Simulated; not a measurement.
# BaO: stress in a strained cell

Aim: deform BaO (equal xx and yy strain of -2 %) and compute stress, forces and field gradients with LAPW, PAW and all-electron datasets made for the crystal.

Method: DFT LDA, scalar-relativistic.

## Step 1: Starting point

Symmetry: Fm-3m, No. 225, cubic system. Conventional cell: a = 5.500 Å, b = 5.500 Å, c = 5.500 Å, α = 90.00°, β = 90.00°, γ = 90.00°. Ba (site symmetry m-3m) has 6 O at 2.75 Å as nearest neighbours. O (site symmetry m-3m) is surrounded by 6 Ba at 2.75 Å.

As a file:

```xyz
2
Lattice="0.0000 2.7500 2.7500 2.7500 0.0000 2.7500 2.7500 2.7500 0.0000" Properties=species:S:1:pos:R:3 pbc="T T T"
Ba    0.0000    0.0000    0.0000
O     2.7500    2.7500    2.7500
```

Atoms are numbered in the order of the input: Ba1, O2.

## Step 2: After the deformation

Space group Fm-3m before, I4/mmm after.

## Step 3: Full-potential LAPW

input.yaml

```yaml
crystal:
  lattice:
    - [0.0, 2.695, 2.75]
    - [2.695, 0.0, 2.75]
    - [2.695, 2.695, 0.0]
  atoms:
    - { symbol: Ba, position: [0.0, 0.0, 0.0] }
    - { symbol: O, position: [0.5, 0.5, 0.5] }
kpoints:
  mp_grid: { grid: [8, 8, 8] }
  band_path:
    path:
      - [0.0, 0.0, 0.0]
      - [0.0, 0.5, 0.5]
      - [0.25, 0.75, 0.5]
      - [0.0, 0.5, 0.0]
      - [0.0, 0.0, 0.0]
      - [0.5, 0.5, 0.0]
      - [0.37005, 0.62995, 0.0]
      - [-0.37005, 0.37005, 0.0]
      - [0.0, 0.0, 0.0]
    npoints: 5
scf:
  occupations: { method: fermi_dirac, width: 0.02 }
hamiltonian:
  xc: lda
  pseudopotentials: { kind: all_electron, lapw: { basis_error: 0.0005 } }
output:
  forces: true
  stress: true
  eigenvalues: true
```

Started as:

```bash
$ dft run input.yaml --threads 1 --pin off --max-ram 3072MiB --backend cpu --events-out ev --progress --plain --runs-dir out
```

Standard output, cut to the lines that bear on the results:

```text
LAPW: plane waves up to 7.681 Å⁻¹, error target 5.0e-4 eV per atom; small_component_spin mean_spin; O in spheres of 1.263 Å, 6 of its electrons in bands, Dirac shells []; Ba in spheres of 1.432 Å, 28 of its electrons in bands, Dirac shells []
[...]
Pseudopotentials: kind: all_electron
Pseudopotential: Ba, LAPW, valence charge 28, Koelling and Harmon's equation, gaussian nucleus
Pseudopotential: O, LAPW, valence charge 6, Koelling and Harmon's equation, gaussian nucleus
Functional definition: SPW92
[...]
Crystal: 2 atoms, lattice volume = 39.947 Å³
Basis set: ecut = 224.76413584278689 eV, 315 PW (Γ), exchange–correlation at level 2
Bands: 21, of which v1, the nominal top of the filled ones, is band 17 counted from 1 (16 counted from 0)
Symmetry: 16 space group operations
Space group: I4/mmm (ITA 139), of the structure as read, at distance tolerance 3.4e-5 Å
k-points: 59 of 512
[...]
SCF iter   1: F=—  HF=-223243.987363 eV  |F-HF|=—  |Δ(HF+E_count)|=         —  Δρ=6.68e-2  dr2=3.04e0  ethr=8.94e-3  ⟨swp⟩=2.0  Hψ=8461  notcnv=0
[...]
the basis was enlarged: its passes take 214.4 KiB over the memory plan, 1 of 1 planned eigensolver slots
[...]
SCF iter   9: F=-223241.518204 eV  HF=-223241.518204 eV  |F-HF|=3.41e-9  |Δ(HF+E_count)|=   5.92e-8  Δρ=1.80e-6  dr2=2.20e-9  ethr=2.90e-10  ⟨swp⟩=3.0  Hψ=4114  notcnv=0
[...]
NSCF: frozen V_eff on 41 k-points
SCF converged after 9 iterations
Free energy (F): -223241.518204 eV
[...]
E sigma→0 (E₀):  -223241.518204 eV
Fermi energy:    12.848493 eV
[...]
--- Forces (eV/Å), atoms counted from 1 ---
  atom   1  Ba     0.00000000     0.00000000     0.00000000
  atom   2  O      0.00000000    -0.00000000     0.00000000
[...]
--- Stress (GPa, compression-positive) ---
        1.118916       0.000000       0.000000
        0.000000       1.118916       0.000000
        0.000000       0.000000      -0.902422
  P = ⅓ Tr σ = 0.4451 GPa (4.451 kbar)
--- Band table (eV; the first three rows and the last of 59) ---
  k-point 0: bands = ["-222.3991", "-159.7890", "-159.7831", "-159.7831", "-68.9315", "-68.9315", "-68.9272", "-68.9219", "-68.9154", "-13.7781", "-2.9049", "1.9048", "1.9048", "1.9120", "11.2692", "11.3802", "11.3802", "15.6025", "16.5232", "16.6827", "16.6827"]
[...]
```

Wall time 7.9 s (1 thread of Intel Xeon 6975P-C (Granite Rapids), shared host); peak memory 0.36 GiB.

This run gives: pressure 0.45 GPa; gap 1.60 eV, direct at X.

## Step 4: PAW on the default files

input.yaml

```yaml
crystal:
  lattice:
    - [0.0, 2.695, 2.75]
    - [2.695, 0.0, 2.75]
    - [2.695, 2.695, 0.0]
  atoms:
    - { symbol: Ba, position: [0.0, 0.0, 0.0] }
    - { symbol: O, position: [0.5, 0.5, 0.5] }
kpoints:
  mp_grid: { grid: [8, 8, 8] }
scf:
  occupations: { method: fermi_dirac, width: 0.02 }
hamiltonian:
  xc: lda
  pseudopotentials: { kind: paw }
output:
  forces: true
  stress: true
  eigenvalues: true
  efg: { contact_densities: true }
  write_density: true
  write_potential: true
  elf: true
  volumetric_format: npy
```

Started as:

```bash
$ dft run input.yaml --threads 1 --pin off --max-ram 3072MiB --backend cpu --events-out ev --progress --plain --runs-dir out
```

Standard output, cut to the lines that bear on the results:

```text
Ba: output.efg is read without spin–orbit coupling, which moves field gradients at and beside such atoms by some per cent and up to a factor of two; PAW files take it under magnetization.noncollinear and magnetization.spin_orbit
[...]
Pseudopotentials: kind: paw
Pseudopotential: Ba, paw, valence charge 10, recommended cutoff 420 eV (normal)
Pseudopotential: O, paw, valence charge 6, recommended cutoff 420 eV (normal)
Functional definition: SPW92
[...]
Crystal: 2 atoms, lattice volume = 39.947 Å³
Basis set: ecut = 420 eV, 773 PW (Γ)
Bands: 12, of which v1, the nominal top of the filled ones, is band 8 counted from 1 (7 counted from 0)
Symmetry: 16 space group operations
Space group: I4/mmm (ITA 139), of the structure as read, at distance tolerance 3.4e-5 Å
k-points: 59 of 512
[...]
Fermi energy:    9.925715 eV
[...]
--- Forces (eV/Å), atoms counted from 1 ---
  atom   1  Ba     0.00000000     0.00000000     0.00000000
  atom   2  O      0.00000000    -0.00000000     0.00000000
[...]
--- Stress (GPa, compression-positive) ---
        1.099316       0.000000       0.000000
        0.000000       1.099316       0.000000
        0.000000       0.000000      -0.916048
  P = ⅓ Tr σ = 0.4275 GPa (4.275 kbar)
--- PAW observables at the nuclei: V_zz in 10²¹ V/m², potentials from the cell's mean, atoms counted from 1 ---
  atom   1  Ba V_zz =    +3.247234   η = 0.0000   by run symmetry: allowed
            electrostatic potential = -9627.375047 V   contact ρ = 2057500.317603 e/Å³
  atom   2  O  V_zz =    +0.802836   η = 0.0000   by run symmetry: allowed
            electrostatic potential = -628.072577 V   contact ρ = 2125.992714 e/Å³
--- Band table (eV; the first three rows and the last of 59) ---
  k-point 0: bands = ["-16.7008", "-5.8287", "-1.0177", "-1.0177", "-1.0108", "8.3466", "8.4578", "8.4578", "12.6784", "13.6014", "13.7607", "13.7607"]
[...]
```

It took 5.5 s on 1 thread of Intel Xeon 6975P-C (Granite Rapids), shared host; peak memory 0.41 GiB.

Read from it: pressure 0.43 GPa; gap on the k mesh 1.60 eV; Vzz Ba1 3.25 (η = 0.00), O2 0.80 (η = 0.00) (10²¹ V/m²).

The fields are shown in the conventional cell of this run's space group, carried over from its grid by interpolation.

Density in a lattice plane of the grid's cell (edges 3.81 and 5.50 Å, at 0.000 of the third edge), which holds Ba and O.

Ten even steps from '0' (0.02 e/Å³) to '9' (7.59 e/Å³):
```
0111100000001111
1111000000000111
1110000000000011
0000000000000000
0000000000000000
0000000000000000
0000000000000000
3210000000000012
7631000000000136
9841000000000148
7631000000000136
3210000000000012
0000000000000000
0000000000000000
0000000000000000
0000000000000000
1110000000000011
1111000000000111
0111100000001111
0011100000001110
```
Columns run along the first of these edges and rows up along the second, over one cell in 16 and 20 even steps from the bottom left corner. Atoms in the plane (fractional): Ba at (0.00, 0.00), O at (0.00, 0.50).

ELF in the same plane.

Ten even steps from '0' (0.01) to '9' (0.87):
```
0269962000269962
6799951000159997
9998630000036899
7664200000002466
1110000000000011
3322100000001223
8776420000024677
9998631000136899
6799731000137997
2589741000147985
6799731000137997
9998631000136899
8776420000024677
3322100000001223
1110000000000011
7664200000002466
9998630000036899
6799951000159997
0269962000269962
0049972000279940
```
Columns run along the first of these edges and rows up along the second, over one cell in 16 and 20 even steps from the bottom left corner. Atoms in the plane (fractional): Ba at (0.00, 0.00), O at (0.00, 0.50).

Both are smooth fields of the valence electrons: close to the nuclei they are not physical.

Outside the cores ELF peaks at 0.83 in the shell around O, 0.6 Å from O.

## Step 5: All-electron PAW on datasets made for the crystal

input.yaml, as its differences from that of step 4:

```diff
@@ -14,3 +14,3 @@
   xc: lda
-  pseudopotentials: { kind: paw }
+  pseudopotentials: { kind: all_electron, datasets: crystal }
 output:
@@ -20,5 +20 @@
   efg: { contact_densities: true }
-  write_density: true
-  write_potential: true
-  elf: true
-  volumetric_format: npy
```

Started as:

```bash
$ dft run input.yaml --threads 1 --pin off --max-ram 3072MiB --backend cpu --events-out ev --progress --plain --runs-dir out
```

Standard output:

```text
hamiltonian.pseudopotentials.datasets: crystal makes datasets for this crystal and solves the spheres of its atoms anew in each pass: cutoff 320.0 eV, the density's 1280.0 eV; for an error of 0.50 meV an atom under PBE, 1.0 meV for the cell; an energy difference from a run of another recipe may be off by several times the error for the cell, under r2SCAN by more, where some 0.1 meV an atom stays at smaller errors; O in spheres of 1.318 Å, 6 of its electrons in bands; Ba in spheres of 1.376 Å, 10 of its electrons in bands
Ba: output.efg is read without spin–orbit coupling, which moves field gradients at and beside such atoms by some per cent and up to a factor of two; PAW files take it under magnetization.noncollinear and magnetization.spin_orbit
Engine: dft
Pseudopotentials: kind: all_electron
Pseudopotential: Ba, paw, valence charge 10, recommended cutoff 320 eV (normal), Koelling and Harmon's equation, gaussian nucleus
Pseudopotential: O, paw, valence charge 6, recommended cutoff 320 eV (normal), Koelling and Harmon's equation, gaussian nucleus
Functional definition: SPW92
  exchange = slater_x
  correlation = pw_c
Crystal: 2 atoms, lattice volume = 39.947 Å³
Basis set: ecut = 320 eV, 533 PW (Γ)
Bands: 12, of which v1, the nominal top of the filled ones, is band 8 counted from 1 (7 counted from 0)
Symmetry: 16 space group operations
Space group: I4/mmm (ITA 139), of the structure as read, at distance tolerance 3.4e-5 Å
k-points: 59 of 512
Non-local potential: Ba, projectors of the file, l = 0: 2, l = 1: 2, l = 2: 2, l = 3: 2
Non-local potential: O, projectors of the file, l = 0: 2, l = 1: 2
PAW form: soft (Blöchl's): semilocal exchange-correlation on the pseudo side does not see the compensation charge
PAW one-centre angular grid: Ba, 194 points (default); XC on its mesh's 1851 points in the sphere
PAW one-centre angular grid: O, 110 points (default); XC on its mesh's 2037 points in the sphere
Initial density: superposition of atomic densities (neutral atoms: chi_scale 0, normalization atom)
Initial wavefunctions: pseudopotential atomic-orbital guess
Functional: x = slater, c = lda
iter 1 solved again at ethr=5.25e-2 eV; its pass at ethr=1.00e-1 eV (dr2=8.40e0 eV) is discarded
SCF iter   1: F=—  HF=-223243.877090 eV  |F-HF|=—  |Δ(HF+E_count)|=         —  Δρ=1.21e-1  dr2=8.46e0  ethr=5.25e-2  ⟨swp⟩=2.4  Hψ=4088  notcnv=0
preconditioner: auto → none  [insulator: Δε(μ)=4.706 eV  Ē_g=16.797 eV  σ=0.020 eV  W_gap=1.00  n_scr=14 (ndim 8)  ℏωp=23.5 eV  f_vac=0.000  D(μ)=0.00/eV (n_scr^D=0)  ε∞_Penn≈3.0]
SCF iter   2: F=—  HF=-223243.781885 eV  |F-HF|=—  |Δ(HF+E_count)|=   9.52e-2  Δρ=1.45e-1  dr2=9.57e0  ethr=5.25e-2  ⟨swp⟩=4.5  Hψ=2058  notcnv=0  defer=10
iter 3 solved again at ethr=1.38e-3 eV; its pass at ethr=5.25e-2 eV (dr2=2.21e-1 eV) is discarded
SCF iter   3: F=—  HF=-223241.560426 eV  |F-HF|=—  |Δ(HF+E_count)|=    2.22e0  Δρ=1.78e-2  dr2=2.29e-1  ethr=1.38e-3  ⟨swp⟩=3.8  Hψ=3362  notcnv=0  defer=19
SCF iter   4: F=—  HF=-223241.670711 eV  |F-HF|=—  |Δ(HF+E_count)|=   1.10e-1  Δρ=3.47e-2  dr2=6.80e-1  ethr=1.38e-3  ⟨swp⟩=4.3  Hψ=2054  notcnv=0  defer=8
SCF iter   5: F=—  HF=-223241.584986 eV  |F-HF|=—  |Δ(HF+E_count)|=   8.57e-2  Δρ=2.31e-2  dr2=3.17e-1  ethr=1.38e-3  ⟨swp⟩=2.2  Hψ=1425  notcnv=0  defer=1
SCF iter   6: F=—  HF=-223241.522565 eV  |F-HF|=—  |Δ(HF+E_count)|=   6.24e-2  Δρ=6.04e-3  dr2=2.18e-2  ethr=1.38e-3  ⟨swp⟩=3.2  Hψ=1957  notcnv=0  defer=1
SCF iter   7: F=—  HF=-223241.518811 eV  |F-HF|=—  |Δ(HF+E_count)|=   3.75e-3  Δρ=2.59e-3  dr2=4.35e-3  ethr=1.36e-4  ⟨swp⟩=3.0  Hψ=1501  notcnv=0  defer=9
SCF iter   8: F=—  HF=-223241.518419 eV  |F-HF|=—  |Δ(HF+E_count)|=   3.93e-4  Δρ=1.84e-4  dr2=1.08e-5  ethr=2.72e-5  ⟨swp⟩=3.7  Hψ=1759  notcnv=0  defer=13
SCF iter   9: F=—  HF=-223241.518431 eV  |F-HF|=—  |Δ(HF+E_count)|=   1.19e-5  Δρ=3.61e-5  dr2=2.93e-7  ethr=6.72e-8  ⟨swp⟩=4.2  Hψ=2381  notcnv=0  defer=1
SCF iter  10: F=—  HF=-223241.518431 eV  |F-HF|=—  |Δ(HF+E_count)|=   7.39e-8  Δρ=1.48e-5  dr2=1.08e-7  ethr=1.83e-9  ⟨swp⟩=3.1  Hψ=1630  notcnv=0
SCF iter  11: F=-223241.518431 eV  HF=-223241.518431 eV  |F-HF|=1.34e-9  |Δ(HF+E_count)|=   2.84e-8  Δρ=2.22e-6  dr2=1.94e-9  ethr=6.77e-10  ⟨swp⟩=3.0  Hψ=1337  notcnv=0
SCF 1 converged in 11 iterations: F = -223241.518432 eV  dr2 = 1.94e-9
  Residual-converged pass: ⟨swp⟩=4.0  Hψ=2082  notcnv=0  max |occ|·‖R‖ = 5.3e-6 eV (tolerance 5.3e-6 eV)  dr2=1.60e-9  dr2_onsite=7.74e-10  max |Δocc| = 5.4e-23
SCF converged after 11 iterations
Free energy (F): -223241.518432 eV
Harris-Foulkes:  -223241.518432 eV  (|F-HF|=1.34e-9)
Internal energy: -223241.518432 eV  (E = F + TS)
E sigma→0 (E₀):  -223241.518432 eV
Past the cutoff: the bands carry plane waves up to 1.75 times it, of which those up to 1.5 times it add -0.000078 eV an atom, each by itself; the spheres take 0.000061 eV an atom off the energy for waves past 1.75 times it
By the cutoff:   a pressure is off by up to 0.005 GPa (1.2 times the spheres' own share and the shells' term, over an atom's volume, and 0.004 GPa: a bound that held against runs at twice the plane waves)
Past the cutoffs: a stress includes 0.0011 GPa for waves and charges beyond them, in addition to the slope of what the spheres take
In the spheres:  the bands' charges fall short by 1.7e-6 e at most (sound up to 1e-3)
Fermi energy:    12.848493 eV
--- Per-component energies (eV) ---
  The terms above E_closure are by the made datasets' own strengths, without shells solved beside the bands.
--- Forces (eV/Å), atoms counted from 1 ---
  atom   1  Ba    -0.00000000     0.00000000     0.00000000
  atom   2  O      0.00000000     0.00000000     0.00000000
  max |Σ_I F_I| component: 1.58e-30 eV/Å
--- Stress (GPa, compression-positive) ---
        1.117444       0.000000       0.000000
        0.000000       1.117444       0.000000
        0.000000       0.000000      -0.903305
  P = ⅓ Tr σ = 0.4439 GPa (4.439 kbar)
--- PAW observables at the nuclei: V_zz in 10²¹ V/m², potentials from the cell's mean, atoms counted from 1 ---
  atom   1  Ba V_zz =    +3.293240   η = 0.0000   by run symmetry: allowed
            electrostatic potential = -9622.321819 V   contact ρ = 2057085.825065 e/Å³
  atom   2  O  V_zz =    +0.798141   η = 0.0000   by run symmetry: allowed
            electrostatic potential = -626.069234 V   contact ρ = 2126.510912 e/Å³
--- Band table (eV; the first three rows and the last of 59) ---
  k-point 0: bands = ["-13.7781", "-2.9048", "1.9047", "1.9047", "1.9120", "11.2693", "11.3802", "11.3802", "15.6025", "16.5232"]
  k-point 1: bands = ["-13.7307", "-3.0453", "1.8689", "1.8867", "1.8893", "10.9905", "11.1269", "11.1719", "16.2141", "16.4262"]
  k-point 2: bands = ["-13.6127", "-3.3839", "1.7741", "1.8404", "1.8530", "10.3729", "10.6952", "10.7257", "16.2203", "17.6591"]
  k-point 58: bands = ["-13.3641", "-3.1482", "0.0775", "1.2168", "1.2168", "11.6843", "11.6843", "11.9108", "13.7128", "18.2414"]
```

Run time: 5.3 s. Hardware: 1 thread of Intel Xeon 6975P-C (Granite Rapids), shared host; peak memory 0.5 GiB.

This run gives: pressure 0.44 GPa; gap on the k mesh 1.60 eV; Vzz Ba1 3.29 (η = 0.00), O2 0.80 (η = 0.00) (10²¹ V/m²).

## Step 6: Stress and forces compared

Stress (GPa, compression positive):

```csv
method,xx,yy,zz,yz,xz,xy
LAPW,1.12,1.12,-0.90,0.00,0.00,0.00
PAW,1.10,1.10,-0.92,0.00,0.00,0.00
crystal datasets,1.12,1.12,-0.90,0.00,0.00,0.00
```

```
          method  pressure (GPa)  gap on the k mesh (eV)  Vzz Ba1 (10²¹ V/m²)  Vzz O2 (10²¹ V/m²)  SCF cycles, all passes
            LAPW            0.45                    1.60                    –                   –                       9
             PAW            0.43                    1.60                 3.25                0.80                       6
crystal datasets            0.44                    1.60                 3.29                0.80                      11
```

## Step 7: Outcome

```
                                 quantity                                           value
                                 pressure  LAPW 0.45, PAW 0.43, crystal datasets 0.44 GPa
largest shear or deviatoric stress (LAPW)                                        1.35 GPa
```

**Reading.** The largest part of the stress beyond the pressure is 1.35 GPa in size, in the zz component; the atoms are carried along and not relaxed. No run of the undeformed cell stands beside it, so the pressure holds what the given cell had before the change. PAW: stress within 0.02 GPa of LAPW. Crystal datasets: stress within 0.01 GPa of LAPW. Spin-orbit coupling is left out, though the cell holds Ba; in elements this heavy it can shift bands and gaps by tenths of an eV.

These are semilocal Kohn-Sham gaps, which aren't the measured quantity. Such gaps usually fall short of the measured ones.
